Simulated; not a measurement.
**BaS: energies, forces and stress near the listed structure**

Aim: see how energy, forces, stress and gap of BaS answer to moves of single atoms, further strains and shifts, distortions that keep the symmetry. Nothing is relaxed unless a step says so.

Program: an electronic-structure code. Level of theory: DFT PBE, scalar-relativistic, plane waves, PAW. These are calculated values, not measurements.

1 further run of the same task is left out (set aside as unsound or not needed).

**1. Starting point**

Symmetry: Fm-3m, No. 225, cubic system. Conventional cell: a = 6.388 Å, b = 6.388 Å, c = 6.388 Å, α = 90.00°, β = 90.00°, γ = 90.00°. Ba (site symmetry m-3m) is surrounded by 6 S at 3.19 Å. S (site symmetry m-3m) is surrounded by 6 Ba at 3.19 Å.

Structure file:

```
CELL_PARAMETERS angstrom
0.00000 3.19375 3.19375
3.19375 0.00000 3.19375
3.19375 3.19375 0.00000
ATOMIC_POSITIONS crystal
Ba 0.00000 0.00000 0.00000
S 0.50000 0.50000 0.50000
```

The structure comes from the Crystallography Open Database.

**2. A single atom displaced**

What differs from the listed cell: atom 1 (Ba) moved by 0.37 Å.

File input.yaml:

```yaml
crystal:
  lattice:
    - [0.0, 3.19375, 3.19375]
    - [3.19375, 0.0, 3.19375]
    - [3.19375, 3.19375, 0.0]
  atoms:
    - { symbol: Ba, position: [-0.0467193738, 0.0914536204, -0.0558309198] }
    - { symbol: S, position: [0.5, 0.5, 0.5] }
basis:
  ecutwfc: 420
kpoints:
  mp_grid: { grid: [8, 8, 8] }
hamiltonian:
  xc: pbe
scf:
  occupations: { method: gaussian, width: 0.02 }
output:
  forces: true
  stress: true
  eigenvalues: true
```

Started as:

```bash
> dft run input.yaml --threads 1 --pin off --max-ram 1331MiB --backend cpu --events-out ev --progress --plain --runs-dir out
```

Output, cut to the lines that bear on the results:

```text
Warning: RAYON_NUM_THREADS=1 ignored (pool sized by the plan → 1); use --threads N
[...]
Pseudopotentials: kind: paw
Pseudopotential: Ba, paw, valence charge 10, recommended cutoff 420 eV (normal), Ba.paw
Pseudopotential: S, paw, valence charge 6, recommended cutoff 420 eV (normal), S.paw
Functional definition: PBE
[...]
Crystal: 2 atoms, lattice volume = 65.153 Å³
Basis set: ecut = 420 eV, 1243 PW (Γ), exchange–correlation on 64×64×64 points (8 copies of the dense FFT grid, shifted against one another)
Bands: 12, of which v1, the nominal top of the filled ones, is band 8 counted from 1 (7 counted from 0)
Symmetry: 1 space group operations
Space group: P1 (ITA 1), of the structure as read, at distance tolerance 4.0e-5 Å
k-points: 260 of 512 (time reversal used)
[...]
SCF iter   1: F=—  HF=-6855.706962 eV  |F-HF|=—  |Δ(HF+E_count)|=         —  Δρ=7.42e-4  dr2=7.22e-4  ethr=1.77e-3  ⟨swp⟩=10.5  Hψ=27595  notcnv=0
[...]
SCF iter   6: F=-6855.706635 eV  HF=-6855.706635 eV  |F-HF|=1.56e-9  |Δ(HF+E_count)|=   5.65e-9  Δρ=1.41e-6  dr2=1.09e-9  ethr=1.64e-10  ⟨swp⟩=3.0  Hψ=10780  notcnv=0
[...]
SCF converged after 6 iterations
Free energy (F): -6855.706635 eV
[...]
E sigma→0 (E₀):  -6855.706635 eV
Fermi energy:    6.906352 eV
[...]
--- Forces (eV/Å), atoms counted from 1 ---
  atom   1  Ba    -0.18934737     0.87922226    -0.24867927
  atom   2  S      0.18934535    -0.87920998     0.24867688
[...]
--- Stress (GPa, compression-positive) ---
        0.829269       0.352384      -0.124763
        0.352384       4.963683       0.448836
       -0.124763       0.448836       1.135708
  P = ⅓ Tr σ = 2.3096 GPa (23.096 kbar)
--- Band table (eV; the first three rows and the last of 260) ---
  k-point 0: bands = ["-20.1000", "-5.4066", "-5.1803", "-5.1684", "-4.3256", "5.5636", "5.5652", "5.6103", "9.4122", "9.7740", "9.9658", "10.1582"]
[...]
```

Wall time 25 s (1 thread of an Arm CPU, shared host); peak memory 0.52 GiB.

**3. A change within the space group**

Against the listed cell: strain xx, yy, zz, yz, xz, xy = -2.5, -2.5, -2.5, +0.0, +0.0, +0.0 %.

File input.yaml:

```yaml
crystal:
  lattice:
    - [0.0, 3.11390625, 3.11390625]
    - [3.11390625, 0.0, 3.11390625]
    - [3.11390625, 3.11390625, 0.0]
  atoms:
    - { symbol: Ba, position: [0.0, 0.0, 0.0] }
    - { symbol: S, position: [0.5, 0.5, 0.5] }
basis:
  ecutwfc: 420
kpoints:
  mp_grid: { grid: [8, 8, 8] }
hamiltonian:
  xc: pbe
scf:
  occupations: { method: gaussian, width: 0.02 }
output:
  forces: true
  stress: true
  eigenvalues: true
```

Started as:

```bash
> dft run input.yaml --threads 1 --pin off --max-ram 1331MiB --backend cpu --events-out ev --progress --plain --runs-dir out
```

Output, cut to the lines that bear on the results:

```text
Warning: RAYON_NUM_THREADS=1 ignored (pool sized by the plan → 1); use --threads N
[...]
[... 4 set-up lines as earlier in the session ...]
[...]
Crystal: 2 atoms, lattice volume = 60.387 Å³
Basis set: ecut = 420 eV, 1243 PW (Γ), exchange–correlation on 60×60×60 points (8 copies of the dense FFT grid, shifted against one another)
Bands: 12, of which v1, the nominal top of the filled ones, is band 8 counted from 1 (7 counted from 0)
Symmetry: 48 space group operations
Space group: Fm-3m (ITA 225), of the structure as read, at distance tolerance 3.9e-5 Å
k-points: 29 of 512
[...]
SCF iter   1: F=—  HF=-6855.780024 eV  |F-HF|=—  |Δ(HF+E_count)|=         —  Δρ=8.23e-4  dr2=9.61e-4  ethr=1.77e-3  ⟨swp⟩=9.8  Hψ=2947  notcnv=0
[...]
SCF iter   6: F=-6855.779505 eV  HF=-6855.779505 eV  |F-HF|=1.00e-11  |Δ(HF+E_count)|=   1.05e-8  Δρ=4.55e-7  dr2=1.05e-10  ethr=2.44e-10  ⟨swp⟩=2.7  Hψ=1175  notcnv=0
[...]
SCF converged after 6 iterations
Free energy (F): -6855.779505 eV
[...]
E sigma→0 (E₀):  -6855.779505 eV
Fermi energy:    7.575874 eV
[...]
--- Forces (eV/Å), atoms counted from 1 ---
  atom   1  Ba    -0.00000000     0.00000000    -0.00000000
  atom   2  S      0.00000000     0.00000000    -0.00000000
[...]
--- Stress (GPa, compression-positive) ---
        4.908933       0.000000       0.000000
        0.000000       4.908933       0.000000
        0.000000      -0.000000       4.908933
  P = ⅓ Tr σ = 4.9089 GPa (49.089 kbar)
--- Band table (eV; the first three rows and the last of 29) ---
  k-point 0: bands = ["-19.1519", "-4.2017", "-4.2017", "-4.2017", "-3.8565", "6.5372", "6.5372", "6.5372", "10.5157", "10.5157", "10.5157", "10.6310"]
[...]
```

Run time: 1.8 s. Hardware: 1 thread of an Arm CPU, shared host; peak memory 0.31 GiB.

**4. A change within the space group**

Against the listed cell: strain xx, yy, zz, yz, xz, xy = -0.6, -0.6, -0.6, +0.0, +0.0, +0.0 %.

Changes to input.yaml since step 3:

```diff
@@ -2,5 +2,5 @@
   lattice:
-    - [0.0, 3.11390625, 3.11390625]
-    - [3.11390625, 0.0, 3.11390625]
-    - [3.11390625, 3.11390625, 0.0]
+    - [0.0, 3.1751304375, 3.1751304375]
+    - [3.1751304375, 0.0, 3.1751304375]
+    - [3.1751304375, 3.1751304375, 0.0]
   atoms:
@@ -20 +20,5 @@
   eigenvalues: true
+  write_density: true
+  write_potential: true
+  elf: true
+  volumetric_format: npy
```

Started as:

```bash
> dft run input.yaml --threads 1 --pin off --max-ram 1331MiB --backend cpu --events-out ev --progress --plain --runs-dir out
```

Output:

```text
Warning: RAYON_NUM_THREADS=1 ignored (pool sized by the plan → 1); use --threads N
Engine: dft, aarch64-unknown-linux-gnu
[... 4 set-up lines as earlier in the session ...]
  parameter kappa = 0.804
  parameter beta = 0.06672455060314922
  exchange = pbe_x(kappa = kappa, mu = beta*pi^2/3)
  correlation = pbe_c(beta = beta)
Crystal: 2 atoms, lattice volume = 64.020 Å³
Basis set: ecut = 420 eV, 1243 PW (Γ), exchange–correlation on 64×64×64 points (8 copies of the dense FFT grid, shifted against one another)
Bands: 12, of which v1, the nominal top of the filled ones, is band 8 counted from 1 (7 counted from 0)
[... 1 set-up line as earlier in the session ...]
Space group: Fm-3m (ITA 225), of the structure as read, at distance tolerance 4.0e-5 Å
k-points: 29 of 512
Non-local potential: Ba, projectors of the file, l = 0: 3, l = 1: 2, l = 2: 2, l = 3: 2
Non-local potential: S, projectors of the file, l = 0: 2, l = 1: 2, l = 2: 2
PAW form: soft (Blöchl's): semilocal exchange-correlation on the pseudo side does not see the compensation charge
PAW one-centre angular grid: Ba, 194 points (default); XC on 64 Gauss nodes
PAW one-centre angular grid: S, 110 points (default); XC on 64 Gauss nodes
Initial density: superposition of atomic densities (neutral atoms: chi_scale 0, normalization atom), corrected by the library's trained network
Initial wavefunctions: pseudopotential atomic-orbital guess
Functional: x = pbe(κ = 0.804, μ = 0.2195149727645171), c = pbe(β = 0.06672455060314922)
SCF iter   1: F=—  HF=-6855.852484 eV  |F-HF|=—  |Δ(HF+E_count)|=         —  Δρ=7.00e-4  dr2=7.50e-4  ethr=1.77e-3  ⟨swp⟩=9.9  Hψ=2975  notcnv=0
preconditioner: auto → none  [insulator: Δε(μ)=2.151 eV  Ē_g=11.975 eV  σ=0.020 eV  W_gap=1.00  n_scr=14 (ndim 8)  ℏωp=17.4 eV  f_vac=0.000  D(μ)=0.00/eV (n_scr^D=0)  ε∞_Penn≈3.1]
SCF iter   2: F=—  HF=-6855.852128 eV  |F-HF|=—  |Δ(HF+E_count)|=   3.56e-4  Δρ=2.04e-4  dr2=1.97e-5  ethr=4.69e-6  ⟨swp⟩=2.3  Hψ=886  notcnv=0
SCF iter   3: F=—  HF=-6855.852140 eV  |F-HF|=—  |Δ(HF+E_count)|=   1.29e-5  Δρ=9.26e-5  dr2=3.64e-6  ethr=1.23e-7  ⟨swp⟩=2.1  Hψ=509  notcnv=0
iter 4 did not close the SCF: its close was put off for the readings that it lacked (scf_convergence_deferred on its scf_iter line)
SCF iter   4: F=-6855.852145 eV  HF=-6855.852145 eV  |F-HF|=1.63e-8  |Δ(HF+E_count)|=   4.89e-6  Δρ=6.96e-6  dr2=3.56e-8  ethr=2.27e-8  ⟨swp⟩=2.9  Hψ=595  notcnv=0
iter 5 did not close the SCF: its close was put off for the readings that it lacked (scf_convergence_deferred on its scf_iter line)
SCF iter   5: F=-6855.852145 eV  HF=-6855.852145 eV  |F-HF|=4.98e-10  |Δ(HF+E_count)|=   2.97e-8  Δρ=2.18e-6  dr2=3.17e-9  ethr=2.22e-10  ⟨swp⟩=2.4  Hψ=527  notcnv=0
SCF iter   6: F=-6855.852145 eV  HF=-6855.852145 eV  |F-HF|=2.68e-10  |Δ(HF+E_count)|=   1.06e-9  Δρ=5.24e-7  dr2=3.66e-10  ethr=1.98e-11  ⟨swp⟩=5.4  Hψ=1884  notcnv=0
SCF 1 converged in 6 iterations: F = -6855.852145 eV  dr2 = 3.66e-10
SCF converged after 6 iterations
Free energy (F): -6855.852145 eV
Harris-Foulkes:  -6855.852145 eV  (|F-HF|=2.68e-10)
Internal energy: -6855.852145 eV  (E = F + TS)
E sigma→0 (E₀):  -6855.852145 eV
Fermi energy:    7.046686 eV
--- Per-component energies (eV) ---
  E_band       = -47.916618
  E_kinetic    = 277.052397
  E_local      = -395.543314  (includes V_loc(G=0)·N_el)
  E_nonlocal   = 85.261646
  E_hartree    = 125.657866
  E_xc         = -266.910542
  E_vxc        = -225.265610  (∫ρ·V_xc dr)
  E_paw        = -5826.146680  (= ΣΔE_a)
  E_vpaw       = -40.737565  (= ΣTr[D̂ρ^β])
  E_aug_tail   = -0.000000  (compensation charges beyond the density's cutoff)
  E_ewald      = -855.223518
  E_smearing   = -0.000000  (= −TS)
  E_closure    = 0.000000  (closes the sum)
  Σ components = -6855.852145   (vs F -6855.852145, Δ=0.00e0)
--- Forces (eV/Å), atoms counted from 1 ---
  atom   1  Ba    -0.00000000     0.00000000     0.00000000
  atom   2  S      0.00000000    -0.00000000    -0.00000000
  max |Σ_I F_I| component: 4.57e-30 eV/Å
--- Stress (GPa, compression-positive) ---
        1.662589       0.000000      -0.000000
        0.000000       1.662589      -0.000000
        0.000000       0.000000       1.662589
  P = ⅓ Tr σ = 1.6626 GPa (16.626 kbar)
--- Band table (eV; the first three rows and the last of 29) ---
  k-point 0: bands = ["-19.9216", "-4.9807", "-4.9807", "-4.9807", "-4.3560", "5.9570", "5.9570", "5.9570", "9.7371", "9.9286", "9.9286", "9.9286"]
  k-point 1: bands = ["-19.9144", "-5.3344", "-4.9866", "-4.9866", "-3.9902", "5.5640", "5.7582", "5.7582", "9.9080", "10.1531", "10.1531", "10.3287"]
  k-point 2: bands = ["-19.8971", "-5.7939", "-5.0008", "-5.0008", "-3.4997", "4.8434", "5.3596", "5.3596", "10.0967", "10.7858", "10.7858", "11.5335"]
  k-point 28: bands = ["-19.8574", "-5.5850", "-5.3470", "-5.3470", "-3.6603", "4.8740", "5.5473", "5.5473", "10.2693", "10.2693", "12.4150", "12.9572"]
```

It took 2.4 s on 1 thread of an Arm CPU, shared host; peak memory 0.31 GiB.

The maps below are laid out on this run's own conventional cell (a, b, c = 6.350, 6.350, 6.350 Å).

Density in a lattice plane of the grid's cell (edges 6.35 and 6.35 Å, at 0.000 of the third edge), which holds Ba and S.

Values in e/Å³, 12 rows by 12 columns:
```
1.21 1.29 0.41 0.12 0.32 0.93 1.07 0.93 0.32 0.12 0.41 1.29
0.66 0.41 0.11 0.05 0.13 0.32 0.47 0.32 0.13 0.05 0.11 0.41
0.16 0.12 0.05 0.03 0.05 0.12 0.16 0.12 0.05 0.03 0.05 0.12
0.47 0.32 0.13 0.05 0.11 0.41 0.66 0.41 0.11 0.05 0.13 0.32
1.07 0.93 0.32 0.12 0.41 1.29 1.21 1.29 0.41 0.12 0.32 0.93
0.01 1.07 0.47 0.16 0.66 1.21 0.19 1.21 0.66 0.16 0.47 1.07
1.07 0.93 0.32 0.12 0.41 1.29 1.21 1.29 0.41 0.12 0.32 0.93
0.47 0.32 0.13 0.05 0.11 0.41 0.66 0.41 0.11 0.05 0.13 0.32
0.16 0.12 0.05 0.03 0.05 0.12 0.16 0.12 0.05 0.03 0.05 0.12
0.66 0.41 0.11 0.05 0.13 0.32 0.47 0.32 0.13 0.05 0.11 0.41
1.21 1.29 0.41 0.12 0.32 0.93 1.07 0.93 0.32 0.12 0.41 1.29
0.19 1.21 0.66 0.16 0.47 1.07 0.01 1.07 0.47 0.16 0.66 1.21
```
Columns run along the first of these edges and rows up along the second, over one cell in 12 and 12 even steps from the bottom left corner. Atoms in the plane (fractional): Ba at (0.00, 0.00), Ba at (0.50, 0.50), S at (0.00, 0.50), S at (0.50, 0.00).

ELF in the same plane.

Ten even steps from '0' (0.00) to '9' (0.87):
```
138983159985258995138983
899962148999999984126999
998630037899999873003689
443100014566666541000134
111100000111111100000111
666541000134443100014566
999873003689998630037899
999984126999899962148999
258995138983138983159985
017995138960006983159971
258995138983138983159985
999984126999899962148999
999873003689998630037899
666541000134443100014566
111100000111111100000111
443100014566666541000134
998630037899999873003689
899962148999999984126999
138983159985258995138983
006983159971017995138960
```
Columns run along the first of these edges and rows up along the second, over one cell in 24 and 20 even steps from the bottom left corner. Atoms in the plane (fractional): Ba at (0.00, 0.00), Ba at (0.50, 0.50), S at (0.00, 0.50), S at (0.50, 0.00).

Both are smooth fields of the valence electrons: close to the nuclei they are not physical.

The highest ELF values outside the cores: 0.87 in the shell around S, 0.8 Å from S.

**5. A change within the space group**

The change: strain xx, yy, zz, yz, xz, xy = +1.0, +1.0, +1.0, +0.0, +0.0, +0.0 %.

File input.yaml:

```yaml
crystal:
  lattice:
    - [0.0, 3.225623625, 3.225623625]
    - [3.225623625, 0.0, 3.225623625]
    - [3.225623625, 3.225623625, 0.0]
  atoms:
    - { symbol: Ba, position: [0.0, 0.0, 0.0] }
    - { symbol: S, position: [0.5, 0.5, 0.5] }
basis:
  ecutwfc: 420
kpoints:
  mp_grid: { grid: [8, 8, 8] }
hamiltonian:
  xc: pbe
scf:
  occupations: { method: gaussian, width: 0.02 }
output:
  forces: true
  stress: true
  eigenvalues: true
```

Started as:

```bash
> dft run input.yaml --threads 1 --pin off --max-ram 1331MiB --backend cpu --events-out ev --progress --plain --runs-dir out
```

Output, cut to the lines that bear on the results:

```text
Warning: RAYON_NUM_THREADS=1 ignored (pool sized by the plan → 1); use --threads N
[...]
[... 4 set-up lines as earlier in the session ...]
[...]
Crystal: 2 atoms, lattice volume = 67.123 Å³
Basis set: ecut = 420 eV, 1363 PW (Γ), exchange–correlation on 64×64×64 points (8 copies of the dense FFT grid, shifted against one another)
Bands: 12, of which v1, the nominal top of the filled ones, is band 8 counted from 1 (7 counted from 0)
[... 1 set-up line as earlier in the session ...]
Space group: Fm-3m (ITA 225), of the structure as read, at distance tolerance 4.1e-5 Å
k-points: 29 of 512
[...]
SCF iter   1: F=—  HF=-6855.863483 eV  |F-HF|=—  |Δ(HF+E_count)|=         —  Δρ=6.89e-4  dr2=7.56e-4  ethr=1.77e-3  ⟨swp⟩=10.0  Hψ=2980  notcnv=0
[...]
SCF iter   6: F=-6855.863181 eV  HF=-6855.863181 eV  |F-HF|=1.16e-10  |Δ(HF+E_count)|=   6.17e-9  Δρ=6.96e-7  dr2=3.87e-10  ethr=2.09e-10  ⟨swp⟩=2.7  Hψ=1206  notcnv=0
[...]
SCF converged after 6 iterations
Free energy (F): -6855.863181 eV
[...]
E sigma→0 (E₀):  -6855.863181 eV
Fermi energy:    6.638528 eV
[...]
--- Forces (eV/Å), atoms counted from 1 ---
  atom   1  Ba    -0.00000000     0.00000000    -0.00000000
  atom   2  S      0.00000000     0.00000000    -0.00000000
[...]
--- Stress (GPa, compression-positive) ---
       -0.433645      -0.000000      -0.000000
       -0.000000      -0.433645      -0.000000
       -0.000000       0.000000      -0.433645
  P = ⅓ Tr σ = -0.4336 GPa (-4.336 kbar)
--- Band table (eV; the first three rows and the last of 29) ---
  k-point 0: bands = ["-20.5277", "-5.5908", "-5.5908", "-5.5908", "-4.7351", "5.5147", "5.5147", "5.5147", "9.0543", "9.4692", "9.4692", "9.4692"]
[...]
```

Wall time 1.9 s (1 thread of an Arm CPU, shared host); peak memory 0.32 GiB.

**6. One atom moved**

What differs from the listed cell: atom 2 (S) moved by 0.04 Å.

File input.yaml:

```yaml
crystal:
  lattice:
    - [0.0, 3.19375, 3.19375]
    - [3.19375, 0.0, 3.19375]
    - [3.19375, 3.19375, 0.0]
  atoms:
    - { symbol: Ba, position: [0.0, 0.0, 0.0] }
    - { symbol: S, position: [0.5046716243, 0.508162818, 0.4973041096] }
basis:
  ecutwfc: 420
kpoints:
  mp_grid: { grid: [8, 8, 8] }
hamiltonian:
  xc: pbe
scf:
  occupations: { method: gaussian, width: 0.02 }
output:
  forces: true
  stress: true
  eigenvalues: true
```

Started as:

```bash
> dft run input.yaml --threads 1 --pin off --max-ram 1331MiB --backend cpu --events-out ev --progress --plain --runs-dir out
```

Output, cut to the lines that bear on the results:

```text
Warning: RAYON_NUM_THREADS=1 ignored (pool sized by the plan → 1); use --threads N
[...]
[... 4 set-up lines as earlier in the session ...]
[...]
Crystal: 2 atoms, lattice volume = 65.153 Å³
Basis set: ecut = 420 eV, 1243 PW (Γ), exchange–correlation on 64×64×64 points (8 copies of the dense FFT grid, shifted against one another)
Bands: 12, of which v1, the nominal top of the filled ones, is band 8 counted from 1 (7 counted from 0)
[... 2 set-up lines as earlier in the session ...]
k-points: 260 of 512 (time reversal used)
[...]
SCF iter   1: F=—  HF=-6855.859306 eV  |F-HF|=—  |Δ(HF+E_count)|=         —  Δρ=7.09e-4  dr2=7.84e-4  ethr=1.77e-3  ⟨swp⟩=10.3  Hψ=27228  notcnv=0
[...]
SCF iter   6: F=-6855.858976 eV  HF=-6855.858976 eV  |F-HF|=4.82e-11  |Δ(HF+E_count)|=   1.25e-8  Δρ=5.74e-7  dr2=1.81e-10  ethr=3.15e-10  ⟨swp⟩=2.9  Hψ=11280  notcnv=0
[...]
SCF converged after 6 iterations
Free energy (F): -6855.858976 eV
[...]
E sigma→0 (E₀):  -6855.858976 eV
Fermi energy:    6.892646 eV
[...]
--- Forces (eV/Å), atoms counted from 1 ---
  atom   1  Ba     0.03353903     0.01210320     0.07934907
  atom   2  S     -0.03353960    -0.01210321    -0.07935100
[...]
--- Stress (GPa, compression-positive) ---
        0.838337      -0.000876      -0.005709
       -0.000876       0.827000      -0.002062
       -0.005709      -0.002062       0.897266
  P = ⅓ Tr σ = 0.8542 GPa (8.542 kbar)
--- Band table (eV; the first three rows and the last of 260) ---
  k-point 0: bands = ["-20.1473", "-5.2123", "-5.2085", "-5.2083", "-4.4962", "5.7866", "5.7867", "5.7872", "9.4789", "9.7570", "9.7607", "9.7623"]
[...]
```

Wall time 25 s (1 thread of an Arm CPU, shared host); peak memory 0.52 GiB.

Sizes of the forces (eV/Å): Ba1 0.09, S2 0.09.

**7. Results**

```
step                             case  energy (meV/atom)  pressure (GPa)  largest force (eV/Å)  gap on the mesh (eV)
   2          a single atom displaced               +0.0             2.3                  0.93                  2.48
   3  a change within the space group              -36.4             4.9                  0.00                  2.08
   4  a change within the space group              -72.8             1.7                  0.00                  2.18
   5  a change within the space group              -78.3            -0.4                  0.00                  2.25
   6                   one atom moved              -76.2             0.9                  0.09                  2.21
```

Energies are counted from step 2, with the smearing taken to zero. 

**Reading.** Among the distorted cells of the listed formula and level the largest force, 0.93 eV/Å, comes in step 2, shared by 2 atoms. The pressure is 4.9 GPa in the smallest cell and -0.4 GPa in the largest; between them shape and moved atoms count too. Among the distorted cells of the listed formula and level the gap runs from 2.08 eV to 2.48 eV.

These are semilocal Kohn-Sham gaps, which aren't the measured quantity. Such gaps usually fall short of the measured ones.
